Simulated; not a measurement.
# Al3Ni2: substituted relatives

What happens to the structure of Al3Ni2 under Ni → Cu; Ni → Pt? Each swap replaces an element on all its sites; cell and atoms are relaxed again.

Method: DFT PBEsol, scalar-relativistic, plane waves, PAW.

1 further run of the same task is left out (set aside as unsound or not needed).

**1. The starting structure**

The structure is trigonal, space group P-3m1 (No. 164). Conventional cell: a = 4.003 Å, b = 4.003 Å, c = 4.859 Å, α = 90.00°, β = 90.00°, γ = 120.00°. Al (site symmetry -3m) is surrounded by 6 Ni at 2.42 Å. Al (site symmetry 3m) has 5 Ni at 2.42 to 2.52 Å and 3 Al at 2.72 Å as nearest neighbours. Ni (site symmetry 3m) has 8 Al at 2.42 to 2.52 Å and 3 Ni at 2.71 Å as nearest neighbours.

Coordinates:

```cif
data_structure
_symmetry_space_group_name_H-M 'P 1'
_symmetry_Int_Tables_number 1
_cell_length_a 4.0031
_cell_length_b 4.0031
_cell_length_c 4.8595
_cell_angle_alpha 90.000
_cell_angle_beta 90.000
_cell_angle_gamma 120.000
_cell_volume 67.44
loop_
_atom_site_label
_atom_site_type_symbol
_atom_site_fract_x
_atom_site_fract_y
_atom_site_fract_z
_atom_site_occupancy
Al1 Al 0.00000 0.00000 0.00000 1
Al2 Al 0.33333 0.66667 0.64778 1
Al3 Al 0.66667 0.33333 0.35222 1
Ni1 Ni 0.33333 0.66667 0.14557 1
Ni2 Ni 0.66667 0.33333 0.85443 1
```

It goes back to an entry of the Materials Project, which need not be the stable form.

This cell was relaxed beforehand with the same method: volume 13.49 Å³/atom, gap on the mesh none (metal).

**2. The substitution Ni → Cu**

The start of Al3Cu2: fractional positions of relaxed Al3Ni2, cell scaled by 1.017, a guess from tabulated radii.

**3. Quick check of gap, pressure and forces (Al3Cu2)**

Input file input.yaml:

```yaml
crystal:
  lattice:
    - [4.0726094074, 0.0, 0.0]
    - [-2.0363047037, 3.5269832065, 0.0]
    - [0.0, 0.0, 4.9437948857]
  atoms:
    - { symbol: Al, position: [0.0, 0.0, 0.0] }
    - { symbol: Al, position: [0.3333333333, 0.6666666667, 0.6477829055] }
    - { symbol: Al, position: [0.6666666667, 0.3333333333, 0.3522170945] }
    - { symbol: Cu, position: [0.3333333333, 0.6666666667, 0.1455709069] }
    - { symbol: Cu, position: [0.6666666667, 0.3333333333, 0.8544290931] }
basis:
  ecutwfc: 420
kpoints:
  mp_grid: { grid: [6, 6, 4] }
hamiltonian:
  xc: pbesol
scf:
  occupations: { method: gaussian, width: 0.1 }
output:
  forces: true
  stress: true
  eigenvalues: true
```

Command:

```console
dft run input.yaml --threads 1 --pin off --max-ram 2560MiB --backend cpu --events-out ev --progress --plain --runs-dir out
```

What it wrote (excerpt; [...] marks lines left out):

```text
Warning: RAYON_NUM_THREADS=1 ignored (pool sized by the plan → 1); use --threads N
[...]
Pseudopotentials: kind: paw
Pseudopotential: Al, paw, valence charge 3, recommended cutoff 420 eV (normal), Al.paw
Pseudopotential: Cu, paw, valence charge 19, recommended cutoff 420 eV (normal), Cu.paw
Functional definition: PBEsol
[...]
Crystal: 5 atoms, lattice volume = 71.013 Å³
Basis set: ecut = 420 eV, 1385 PW (Γ), exchange–correlation on 60×60×72 points (8 copies of the dense FFT grid, shifted against one another)
Bands: 29, of which v1, the nominal top of the filled ones, is band 24 counted from 1 (23 counted from 0)
Symmetry: 12 space group operations
Space group: P-3m1 (ITA 164), of the structure as read, at distance tolerance 4.1e-5 Å
[...]
SCF converged after 7 iterations
Free energy (F): -14751.979232 eV
[...]
E sigma→0 (E₀):  -14751.973991 eV
Entropy (-TS):   -0.010481 eV (-2.096 meV/atom)
Fermi energy:    11.596647 eV
[...]
--- Forces (eV/Å), atoms counted from 1 ---
  atom   1  Al     0.00000000    -0.00000000     0.00000000
  atom   2  Al     0.00000000    -0.00000000    -0.20751591
  atom   3  Al     0.00000000     0.00000000     0.20751591
  atom   4  Cu     0.00000000    -0.00000000     0.47668415
  atom   5  Cu     0.00000000     0.00000000    -0.47668415
[...]
--- Stress (GPa, compression-positive) ---
        2.264156       0.000000       0.000000
        0.000000       2.264156       0.000000
        0.000000      -0.000000       3.329407
  P = ⅓ Tr σ = 2.6192 GPa (26.192 kbar)
--- Band table (eV; the first three rows and the last of 24) ---
[...]
```

It took 2.2 s on 1 thread of AMD EPYC 7R43 (Zen 3), shared host; peak memory 0.4 GiB.

Read-out: pressure 2.6 GPa, largest force 0.48 eV/Å, gap on this mesh none (metal). The gap decides the next run's mesh: 12×12×8 points.

**4. Full relaxation (Al3Cu2)**

Changes to input.yaml since step 3:

```diff
@@ -14,3 +14,3 @@
 kpoints:
-  mp_grid: { grid: [6, 6, 4] }
+  mp_grid: { grid: [12, 12, 8] }
 hamiltonian:
@@ -23 +23,6 @@
   eigenvalues: true
+relax:
+  adjacent_minimum: "off"
+  f_tol: 0.01
+  max_steps: 60
+  cell: { stress_tol: 0.1 }
```

Command:

```console
dft run input.yaml --threads 1 --pin off --max-ram 2560MiB --backend cpu --events-out ev --progress --plain --runs-dir out
```

What it wrote:

```text
Warning: RAYON_NUM_THREADS=1 ignored (pool sized by the plan → 1); use --threads N
Engine: dft, x86_64-unknown-linux-gnu
[... 4 set-up lines as earlier in the session ...]
  exchange = pbesol_x
  correlation = pbesol_c
Crystal: 5 atoms, lattice volume = 71.013 Å³
Basis set: ecut = 420 eV, 1385 PW (Γ), exchange–correlation on 60×60×72 points (8 copies of the dense FFT grid, shifted against one another)
Bands: 29, of which v1, the nominal top of the filled ones, is band 24 counted from 1 (23 counted from 0)
[... 2 set-up lines as earlier in the session ...]
k-points: 131 of 1152
Non-local potential: Al, projectors of the file, l = 0: 2, l = 1: 2, l = 2: 1
Non-local potential: Cu, projectors of the file, l = 0: 3, l = 1: 2, l = 2: 3, l = 3: 1
PAW form: soft (Blöchl's): semilocal exchange-correlation on the pseudo side does not see the compensation charge
PAW frozen core: Al, regenerated for the run's functional, and the local potential with it (the file was generated under x = pbe(κ = 0.804, μ = 0.2195149727645171), c = pbe(β = 0.06672455060314922))
PAW frozen core: Cu, regenerated for the run's functional, and the local potential with it (the file was generated under x = pbe(κ = 0.804, μ = 0.2195149727645171), c = pbe(β = 0.06672455060314922))
PAW one-centre angular grid: Al, 110 points (default); XC on 64 Gauss nodes
PAW one-centre angular grid: Cu, 590 points (default); XC on 64 Gauss nodes
Initial density: superposition of atomic densities (neutral atoms: chi_scale 0, normalization atom), corrected by the library's trained network
Initial wavefunctions: pseudopotential atomic-orbital guess
Functional: x = pbesol(κ = 0.804, μ = 0.12345679012345678), c = pbesol(β = 0.046)
SCF iter   1: F=—  HF=-14752.017671 eV  |F-HF|=—  |Δ(HF+E_count)|=         —  Δρ=1.30e-2  dr2=7.43e-2  ethr=1.77e-3  ⟨swp⟩=6.2  Hψ=16982  notcnv=0
preconditioner: auto → Kerker (q_TF=auto, 2.547 Å⁻¹)  [metal: Δε(μ)=0.017 eV  Ē_g=7.692 eV  σ=0.100 eV  W_gap=0.10  n_scr=22 (ndim 8)  ℏωp=24.5 eV  f_vac=0.000  D(μ)=1.32/eV (n_scr^D=8)]
SCF iter   2: F=—  HF=-14752.004825 eV  |F-HF|=—  |Δ(HF+E_count)|=   1.28e-2  Δρ=1.56e-3  dr2=2.94e-3  ethr=1.58e-4  ⟨swp⟩=2.0  Hψ=7007  notcnv=0  defer=130
SCF iter   3: F=—  HF=-14752.003779 eV  |F-HF|=—  |Δ(HF+E_count)|=   1.05e-3  Δρ=1.67e-3  dr2=2.84e-3  ethr=6.25e-6  ⟨swp⟩=2.0  Hψ=5081  notcnv=0  defer=130
SCF iter   4: F=—  HF=-14752.003202 eV  |F-HF|=—  |Δ(HF+E_count)|=   5.76e-4  Δρ=6.36e-4  dr2=5.87e-4  ethr=6.04e-6  ⟨swp⟩=1.0  Hψ=3703  notcnv=0  defer=130
SCF iter   5: F=—  HF=-14752.003068 eV  |F-HF|=—  |Δ(HF+E_count)|=   1.34e-4  Δρ=1.68e-4  dr2=4.14e-5  ethr=1.25e-6  ⟨swp⟩=2.0  Hψ=4323  notcnv=0  defer=130
SCF iter   6: F=—  HF=-14752.003057 eV  |F-HF|=—  |Δ(HF+E_count)|=   1.07e-5  Δρ=4.09e-5  dr2=2.12e-6  ethr=8.81e-8  ⟨swp⟩=2.4  Hψ=5399  notcnv=0  defer=130
SCF iter   7: F=-14752.003057 eV  HF=-14752.003057 eV  |F-HF|=1.85e-8  |Δ(HF+E_count)|=   3.51e-7  Δρ=1.04e-5  dr2=7.33e-8  ethr=2.13e-10  ⟨swp⟩=6.6  Hψ=18481  notcnv=0
SCF 1 converged in 7 iterations: F = -14752.003057 eV  dr2 = 7.33e-8
relax step   1: F+E_penalty+E_count = -14752.00305681 eV  Δ(F+E_penalty+E_count) = +0.000e0 eV  max|allowed force component| = 4.879e-1 eV/Å  Δτ_max = 0.0000 Å  P = +2.544 GPa  Ω = 71.013 Å³  (7 SCF iters, dr2 threshold 1.00e-7 eV, accepted)
Crystal: 5 atoms, lattice volume = 71.870 Å³
Initial density: handed on by an earlier stage of this run
Initial wavefunctions: those handed on with the density
iter 1 solved again at ethr=2.93e-5 eV; its pass at ethr=3.10e-3 eV (dr2=1.38e-2 eV) is discarded
SCF iter   1: F=—  HF=-14752.031056 eV  |F-HF|=—  |Δ(HF+E_count)|=         —  Δρ=5.40e-3  dr2=1.37e-2  ethr=2.93e-5  ⟨swp⟩=1.0  Hψ=18834  notcnv=0
preconditioner: auto → Kerker (q_TF=auto, 2.542 Å⁻¹)  [metal: Δε(μ)=0.022 eV  Ē_g=7.720 eV  σ=0.100 eV  W_gap=0.12  n_scr=22 (ndim 8)  ℏωp=24.4 eV  f_vac=0.000  D(μ)=1.42/eV (n_scr^D=8)]
SCF iter   2: F=—  HF=-14752.028195 eV  |F-HF|=—  |Δ(HF+E_count)|=   2.86e-3  Δρ=1.79e-3  dr2=1.33e-3  ethr=2.92e-5  ⟨swp⟩=2.1  Hψ=4956  notcnv=0
SCF iter   3: F=—  HF=-14752.027548 eV  |F-HF|=—  |Δ(HF+E_count)|=   6.46e-4  Δρ=1.04e-3  dr2=6.29e-4  ethr=2.84e-6  ⟨swp⟩=2.2  Hψ=5990  notcnv=0
SCF iter   4: F=—  HF=-14752.027412 eV  |F-HF|=—  |Δ(HF+E_count)|=   1.36e-4  Δρ=2.48e-4  dr2=4.69e-5  ethr=1.34e-6  ⟨swp⟩=2.8  Hψ=7073  notcnv=0
SCF iter   5: F=—  HF=-14752.027407 eV  |F-HF|=—  |Δ(HF+E_count)|=   5.21e-6  Δρ=3.78e-5  dr2=2.76e-6  ethr=9.98e-8  ⟨swp⟩=2.2  Hψ=5460  notcnv=0
SCF iter   6: F=—  HF=-14752.027407 eV  |F-HF|=—  |Δ(HF+E_count)|=   1.04e-7  Δρ=1.32e-5  dr2=5.28e-7  ethr=1.06e-9  ⟨swp⟩=5.2  Hψ=16087  notcnv=0
SCF iter   7: F=-14752.027406 eV  HF=-14752.027406 eV  |F-HF|=9.84e-9  |Δ(HF+E_count)|=   1.61e-7  Δρ=3.64e-6  dr2=2.07e-8  ethr=1.06e-9  ⟨swp⟩=4.2  Hψ=12578  notcnv=0
SCF 2 converged in 7 iterations: F = -14752.027406 eV  dr2 = 2.07e-8
relax step   2: F+E_penalty+E_count = -14752.02740644 eV  Δ(F+E_penalty+E_count) = -2.435e-2 eV  max|allowed force component| = 3.096e-1 eV/Å  Δτ_max = 0.0181 Å  P = +0.994 GPa  Ω = 71.870 Å³  energy of the carried Pulay correction = -3.761e-4 eV  (7 SCF iters, dr2 threshold 5.00e-7 eV, accepted)
Crystal: 5 atoms, lattice volume = 72.413 Å³
Basis set: ecut = 420 eV, 1397 PW (Γ), exchange–correlation on 60×60×72 points (8 copies of the dense FFT grid, shifted against one another)
iter 1 solved again at ethr=2.83e-5 eV; its pass at ethr=3.10e-3 eV (dr2=1.33e-2 eV) is discarded
SCF iter   1: F=—  HF=-14752.047170 eV  |F-HF|=—  |Δ(HF+E_count)|=         —  Δρ=6.06e-3  dr2=1.34e-2  ethr=2.83e-5  ⟨swp⟩=1.4  Hψ=17130  notcnv=0
preconditioner: auto → Kerker (q_TF=auto, 2.539 Å⁻¹)  [metal: Δε(μ)=0.027 eV  Ē_g=7.640 eV  σ=0.100 eV  W_gap=0.15  n_scr=22 (ndim 8)  ℏωp=24.3 eV  f_vac=0.000  D(μ)=1.37/eV (n_scr^D=8)]
SCF iter   2: F=—  HF=-14752.042399 eV  |F-HF|=—  |Δ(HF+E_count)|=   4.77e-3  Δρ=3.19e-3  dr2=3.85e-3  ethr=2.83e-5  ⟨swp⟩=1.0  Hψ=3835  notcnv=0
SCF iter   3: F=—  HF=-14752.040793 eV  |F-HF|=—  |Δ(HF+E_count)|=   1.61e-3  Δρ=1.23e-3  dr2=7.10e-4  ethr=8.19e-6  ⟨swp⟩=2.0  Hψ=6569  notcnv=0
SCF iter   4: F=—  HF=-14752.040598 eV  |F-HF|=—  |Δ(HF+E_count)|=   1.95e-4  Δρ=2.94e-4  dr2=9.68e-5  ethr=1.51e-6  ⟨swp⟩=2.2  Hψ=6008  notcnv=0
SCF iter   5: F=—  HF=-14752.040572 eV  |F-HF|=—  |Δ(HF+E_count)|=   2.56e-5  Δρ=4.45e-5  dr2=3.93e-6  ethr=2.06e-7  ⟨swp⟩=2.1  Hψ=5198  notcnv=0
SCF iter   6: F=-14752.040571 eV  HF=-14752.040572 eV  |F-HF|=3.06e-7  |Δ(HF+E_count)|=   7.87e-7  Δρ=1.37e-5  dr2=3.91e-7  ethr=1.06e-9  ⟨swp⟩=3.7  Hψ=15405  notcnv=0
SCF 3 converged in 6 iterations: F = -14752.040571 eV  dr2 = 3.91e-7
relax step   3: F+E_penalty+E_count = -14752.04057124 eV  Δ(F+E_penalty+E_count) = -1.316e-2 eV  max|allowed force component| = 2.971e-2 eV/Å  Δτ_max = 0.0347 Å  P = +0.062 GPa  Ω = 72.413 Å³  energy of the carried Pulay correction = -6.121e-4 eV  (6 SCF iters, dr2 threshold 5.00e-7 eV, accepted)
Crystal: 5 atoms, lattice volume = 72.465 Å³
iter 1 solved again at ethr=1.08e-6 eV; its pass at ethr=3.10e-3 eV (dr2=5.07e-4 eV) is discarded
SCF iter   1: F=—  HF=-14752.041242 eV  |F-HF|=—  |Δ(HF+E_count)|=         —  Δρ=1.12e-3  dr2=5.24e-4  ethr=1.08e-6  ⟨swp⟩=2.0  Hψ=18474  notcnv=0
preconditioner: auto → Kerker (q_TF=auto, 2.538 Å⁻¹)  [metal: Δε(μ)=0.029 eV  Ē_g=7.626 eV  σ=0.100 eV  W_gap=0.16  n_scr=22 (ndim 8)  ℏωp=24.3 eV  f_vac=0.000  D(μ)=1.37/eV (n_scr^D=8)]
SCF iter   2: F=—  HF=-14752.041061 eV  |F-HF|=—  |Δ(HF+E_count)|=   1.81e-4  Δρ=5.95e-4  dr2=1.56e-4  ethr=1.08e-6  ⟨swp⟩=1.1  Hψ=3934  notcnv=0
SCF iter   3: F=—  HF=-14752.040981 eV  |F-HF|=—  |Δ(HF+E_count)|=   7.93e-5  Δρ=1.75e-4  dr2=1.32e-5  ethr=3.33e-7  ⟨swp⟩=2.0  Hψ=6557  notcnv=0
SCF iter   4: F=—  HF=-14752.040978 eV  |F-HF|=—  |Δ(HF+E_count)|=   3.86e-6  Δρ=4.05e-5  dr2=1.00e-6  ethr=2.81e-8  ⟨swp⟩=2.2  Hψ=5923  notcnv=0
iter 5 did not close the SCF: its close was put off for the readings that it lacked (scf_convergence_deferred on its scf_iter line)
SCF iter   5: F=-14752.040977 eV  HF=-14752.040978 eV  |F-HF|=1.29e-7  |Δ(HF+E_count)|=   1.56e-8  Δρ=1.29e-5  dr2=1.32e-7  ethr=2.13e-9  ⟨swp⟩=2.6  Hψ=6341  notcnv=0
SCF iter   6: F=-14752.040978 eV  HF=-14752.040978 eV  |F-HF|=3.52e-9  |Δ(HF+E_count)|=   3.24e-8  Δρ=2.43e-6  dr2=6.50e-9  ethr=2.81e-10  ⟨swp⟩=2.6  Hψ=13164  notcnv=0
SCF 4 converged in 6 iterations: F = -14752.040978 eV  dr2 = 6.50e-9
relax step   4: F+E_penalty+E_count = -14752.04097759 eV  Δ(F+E_penalty+E_count) = -4.064e-4 eV  max|allowed force component| = 5.121e-3 eV/Å  Δτ_max = 0.0064 Å  P = -0.016 GPa  Ω = 72.465 Å³  energy of the carried Pulay correction = -6.348e-4 eV  (6 SCF iters, dr2 threshold 2.27e-7 eV, accepted)
Initial wavefunctions: pseudopotential atomic-orbital guess (no wavefunctions were taken with the density)
iter 1 solved again at ethr=1.07e-7 eV; its pass at ethr=3.10e-3 eV (dr2=5.02e-5 eV) is discarded
SCF iter   1: F=—  HF=-14752.041662 eV  |F-HF|=—  |Δ(HF+E_count)|=         —  Δρ=3.14e-4  dr2=1.55e-6  ethr=1.07e-7  ⟨swp⟩=3.0  Hψ=26596  notcnv=0
preconditioner: auto → Kerker (q_TF=auto, 2.538 Å⁻¹)  [metal: Δε(μ)=0.028 eV  Ē_g=7.625 eV  σ=0.100 eV  W_gap=0.15  n_scr=22 (ndim 8)  ℏωp=24.3 eV  f_vac=0.000  D(μ)=1.37/eV (n_scr^D=8)]
SCF iter   2: F=—  HF=-14752.041654 eV  |F-HF|=—  |Δ(HF+E_count)|=   8.12e-6  Δρ=1.59e-4  dr2=3.99e-7  ethr=3.29e-9  ⟨swp⟩=1.2  Hψ=3849  notcnv=0
SCF iter   3: F=—  HF=-14752.041653 eV  |F-HF|=—  |Δ(HF+E_count)|=   3.90e-7  Δρ=5.16e-6  dr2=9.33e-9  ethr=8.50e-10  ⟨swp⟩=1.0  Hψ=3799  notcnv=0
SCF iter   4: F=—  HF=-14752.041653 eV  |F-HF|=—  |Δ(HF+E_count)|=   2.96e-9  Δρ=8.27e-7  dr2=5.82e-10  ethr=1.99e-11  ⟨swp⟩=2.1  Hψ=5730  notcnv=0
iter 5 did not close the SCF: its close was put off for the readings that it lacked (scf_convergence_deferred on its scf_iter line)
SCF iter   5: F=-14752.041653 eV  HF=-14752.041653 eV  |F-HF|=6.00e-11  |Δ(HF+E_count)|=  1.09e-10  Δρ=2.86e-7  dr2=1.30e-10  ethr=1.24e-12  ⟨swp⟩=1.7  Hψ=4935  notcnv=0
SCF iter   6: F=-14752.041653 eV  HF=-14752.041653 eV  |F-HF|=1.46e-11  |Δ(HF+E_count)|=  2.91e-11  Δρ=1.59e-7  dr2=2.93e-11  ethr=1.00e-12  ⟨swp⟩=3.1  Hψ=12114  notcnv=0
SCF 5 converged in 6 iterations: F = -14752.041653 eV  dr2 = 2.93e-11
relax step   5: F+E_penalty+E_count = -14752.04165335 eV  Δ(F+E_penalty+E_count) = -6.758e-4 eV  max|allowed force component| = 5.262e-3 eV/Å  Δτ_max = 0.0000 Å  P = -0.007 GPa  Ω = 72.465 Å³  stress off target by 2.41e-2 GPa  SCF on the basis re-selected at this cell (its energy is not comparable with the rows above)  (6 SCF iters)
basis re-selected at this cell: Δ(F+E_penalty+E_count) = -6.758e-4 eV, ΔP = +0.010 GPa vs the last step (what re-selecting the basis moved, of the pressure what is left beyond the Pulay correction that the steps carried, after the strain that the cell walked since its last selection, with what the two solves' SCF thresholds leave and, on support functions, any second-order correction that the steps lacked; it is no measure of the basis error at this ecutwfc). This SCF's stress stands 2.41e-2 GPa from its target on what of the cell is left free (relax.cell.stress_tol is 1.00e-1 GPa) and its largest allowed force component is 5.26e-3 eV/Å (relax.f_tol is 1.00e-2 eV/Å): within both
SCF converged after 6 iterations
Free energy (F): -14752.041653 eV
Harris-Foulkes:  -14752.041653 eV  (|F-HF|=1.46e-11)
Internal energy: -14752.034792 eV  (E = F + TS)
E sigma→0 (E₀):  -14752.038223 eV
Entropy (-TS):   -0.006861 eV (-1.372 meV/atom)
Fermi energy:    11.271176 eV
--- Per-component energies (eV) ---
  E_band       = -932.097671
  E_kinetic    = 672.050790
  E_local      = -11634.211949  (includes V_loc(G=0)·N_el)
  E_nonlocal   = 803.088534
  E_hartree    = 5221.672592
  E_xc         = -299.337162
  E_vxc        = -322.401756  (∫ρ·V_xc dr)
  E_paw        = -4608.240577  (= ΣΔE_a)
  E_vpaw       = -893.969522  (= ΣTr[D̂ρ^β])
  E_aug_tail   = 0.000504  (compensation charges beyond the density's cutoff)
  E_ewald      = -4907.527345
  E_core_change = 0.469821  (= ΣΔE_core)
  E_smearing   = -0.006861  (= −TS)
  E_closure    = 0.000000  (closes the sum)
  Σ components = -14752.041653   (vs F -14752.041653, Δ=0.00e0)
--- Forces (eV/Å), atoms counted from 1 ---
  atom   1  Al     0.00000000    -0.00000000     0.00000000
  atom   2  Al     0.00000000     0.00000000     0.00526162
  atom   3  Al    -0.00000000    -0.00000000    -0.00526162
  atom   4  Cu     0.00000000     0.00000000     0.00255916
  atom   5  Cu    -0.00000000    -0.00000000    -0.00255916
  max |Σ_I F_I| component: 1.39e-17 eV/Å
--- Stress (GPa, compression-positive) ---
       -0.022155      -0.000000       0.000000
       -0.000000      -0.022155      -0.000000
        0.000000      -0.000000       0.024138
  P = ⅓ Tr σ = -0.0067 GPa (-0.067 kbar)
--- Band table (eV; the first three rows and the last of 131) ---
  k-point 0: bands = ["-102.7329", "-102.7314", "-60.2506", "-60.2446", "-60.2392", "-60.2392", "-60.2321", "-60.2321", "-0.0279", "4.8319", "5.3484", "5.9116", "5.9116", "6.2725", "6.2725", "6.7870", "6.7870", "7.1699", "7.1699", "7.6308", "7.6376", "11.0520", "11.0520", "12.6053", "12.6053", "13.7482", "14.1186", "16.5901", "16.5969"]
  k-point 1: bands = ["-102.7328", "-102.7314", "-60.2506", "-60.2446", "-60.2392", "-60.2392", "-60.2321", "-60.2321", "0.0611", "4.2544", "5.5766", "5.8987", "5.8987", "6.2644", "6.2644", "6.8081", "6.8081", "7.1305", "7.1698", "7.1698", "8.6643", "11.1535", "11.1535", "12.6554", "12.6554", "13.7699", "14.1717", "15.7579", "15.7579"]
  k-point 2: bands = ["-102.7329", "-102.7314", "-60.2506", "-60.2447", "-60.2392", "-60.2392", "-60.2321", "-60.2321", "0.3214", "3.3413", "5.7473", "5.8697", "5.8697", "6.2435", "6.2435", "6.8640", "6.8640", "6.9471", "7.1636", "7.1636", "10.1084", "11.4514", "11.4514", "12.7878", "12.7878", "13.8330", "14.3188", "14.7125", "14.7125"]
  k-point 130: bands = ["-102.7321", "-102.7321", "-60.2490", "-60.2490", "-60.2402", "-60.2344", "-60.2344", "-60.2312", "4.4304", "4.5568", "4.5568", "4.9644", "4.9644", "5.7987", "6.4792", "6.4792", "6.5018", "6.8717", "7.1312", "7.1312", "7.4328", "7.4931", "7.4931", "8.8568", "15.9831", "16.3971", "16.3971", "17.3058", "17.3058"]
--- Relaxed structure (4 steps of the walk, 4 accepted, 1 SCFs on fresh bases) ---
  F+E_penalty+E_count = -14752.04165335 eV   max|allowed force component| = 5.262e-3 eV/Å   (the final SCF, on the basis selected at the relaxed cell)
  cell:  # Å, volume = 72.4652 Å³
    - [4.098865510786679, 0.0, 0.0]
    - [-2.0494327553933394, 3.5497216590371425, -3.8274406417960956e-34]
    - [0.0, -5.364947991632056e-34, 4.980487130199309]
  atoms:
    - { symbol: Al, position: [1.3041750374537489e-36, 1.8201862910658822e-36, 2.1053342819636643e-19] }
    - { symbol: Al, position: [0.33333333333333337, 0.6666666666666667, 0.6483776114484477] }
    - { symbol: Al, position: [0.6666666666666667, 0.33333333333333337, 0.3516223885515523] }
    - { symbol: Cu, position: [0.33333333333333337, 0.6666666666666667, 0.15753714316657721] }
    - { symbol: Cu, position: [0.6666666666666667, 0.33333333333333337, 0.8424628568334228] }
```

Wall time 53 s (1 thread of AMD EPYC 7R43 (Zen 3), shared host); peak memory 0.56 GiB.

Step by step:

| step | E - E(step 1) (eV/cell) | largest force component (eV/Å) | pressure (GPa) | volume (Å³) |
| --- | --- | --- | --- | --- |
| 1 | 0.0000 | 0.4879 | 2.54 | 71.01 |
| 2 | -0.0243 | 0.3096 | 0.99 | 71.87 |
| 3 | -0.0375 | 0.0297 | 0.06 | 72.41 |
| 4 | -0.0379 | 0.0051 | -0.02 | 72.47 |
| 5 | -0.0386 | 0.0053 | -0.01 | 72.47 |

Step 1 is the start. Step 5 repeats the geometry before it on a plane-wave basis chosen anew for that cell, so its energy need not be comparable with the rows above.

|  | before | after | change |
| --- | --- | --- | --- |
| a (Å) | 4.073 | 4.099 | +0.6 % |
| b (Å) | 4.073 | 4.099 | +0.6 % |
| c (Å) | 4.944 | 4.980 | +0.7 % |
| volume (Å³/atom) | 14.20 | 14.49 | +2.0 % |
| shortest distance (Å) | 2.459 | 2.445 | -0.6 % |
| space group (0.01 Å) | P-3m1 | P-3m1 | same |

Forces and stress were held to the start's 12 operations: a distortion of lower symmetry was not tested.

**5. Swap Ni → Pt**

Al3Pt2 starts from the relaxed positions of Al3Ni2, with all lengths scaled by 1.026, a guess from tabulated radii.

**6. Quick check of gap, pressure and forces (Al3Pt2)**

Input file input.yaml:

```yaml
crystal:
  lattice:
    - [4.1072331961, 0.0, 0.0]
    - [-2.0536165981, 3.5569682871, 0.0]
    - [0.0, 0.0, 4.9858251647]
  atoms:
    - { symbol: Al, position: [0.0, 0.0, 0.0] }
    - { symbol: Al, position: [0.3333333333, 0.6666666667, 0.6477829055] }
    - { symbol: Al, position: [0.6666666667, 0.3333333333, 0.3522170945] }
    - { symbol: Pt, position: [0.3333333333, 0.6666666667, 0.1455709069] }
    - { symbol: Pt, position: [0.6666666667, 0.3333333333, 0.8544290931] }
basis:
  ecutwfc: 420
kpoints:
  mp_grid: { grid: [6, 6, 4] }
hamiltonian:
  xc: pbesol
scf:
  occupations: { method: gaussian, width: 0.1 }
output:
  forces: true
  stress: true
  eigenvalues: true
```

Command:

```console
dft run input.yaml --threads 1 --pin off --max-ram 2560MiB --backend cpu --events-out ev --progress --plain --runs-dir out
```

What it wrote (excerpt; [...] marks lines left out):

```text
Warning: RAYON_NUM_THREADS=1 ignored (pool sized by the plan → 1); use --threads N
[...]
[... 2 set-up lines as earlier in the session ...]
Pseudopotential: Pt, paw, valence charge 18, recommended cutoff 420 eV (normal), Pt.paw
[... 1 set-up line as earlier in the session ...]
[...]
Crystal: 5 atoms, lattice volume = 72.839 Å³
[...]
  atom   2  Al    -0.00000000    -0.00000000    -0.81374681
  atom   3  Al     0.00000000     0.00000000     0.81374681
  atom   4  Pt     0.00000000     0.00000000     2.15711547
  atom   5  Pt    -0.00000000    -0.00000000    -2.15711547
[...]
--- Stress (GPa, compression-positive) ---
       19.521780      -0.000000       0.000000
        0.000000      19.521780       0.000000
        0.000000       0.000000      18.780165
  P = ⅓ Tr σ = 19.2746 GPa (192.746 kbar)
--- Band table (eV; the first three rows and the last of 24) ---
[...]
```

Run time: 2 s. Hardware: 1 thread of AMD EPYC 7R43 (Zen 3), shared host; peak memory 0.4 GiB.

Read-out: pressure 19.3 GPa, largest force 2.16 eV/Å, gap on this mesh none (metal). Stress or forces are large, so a loose relaxation on a coarse mesh comes first.

[end of part 1 of 3]
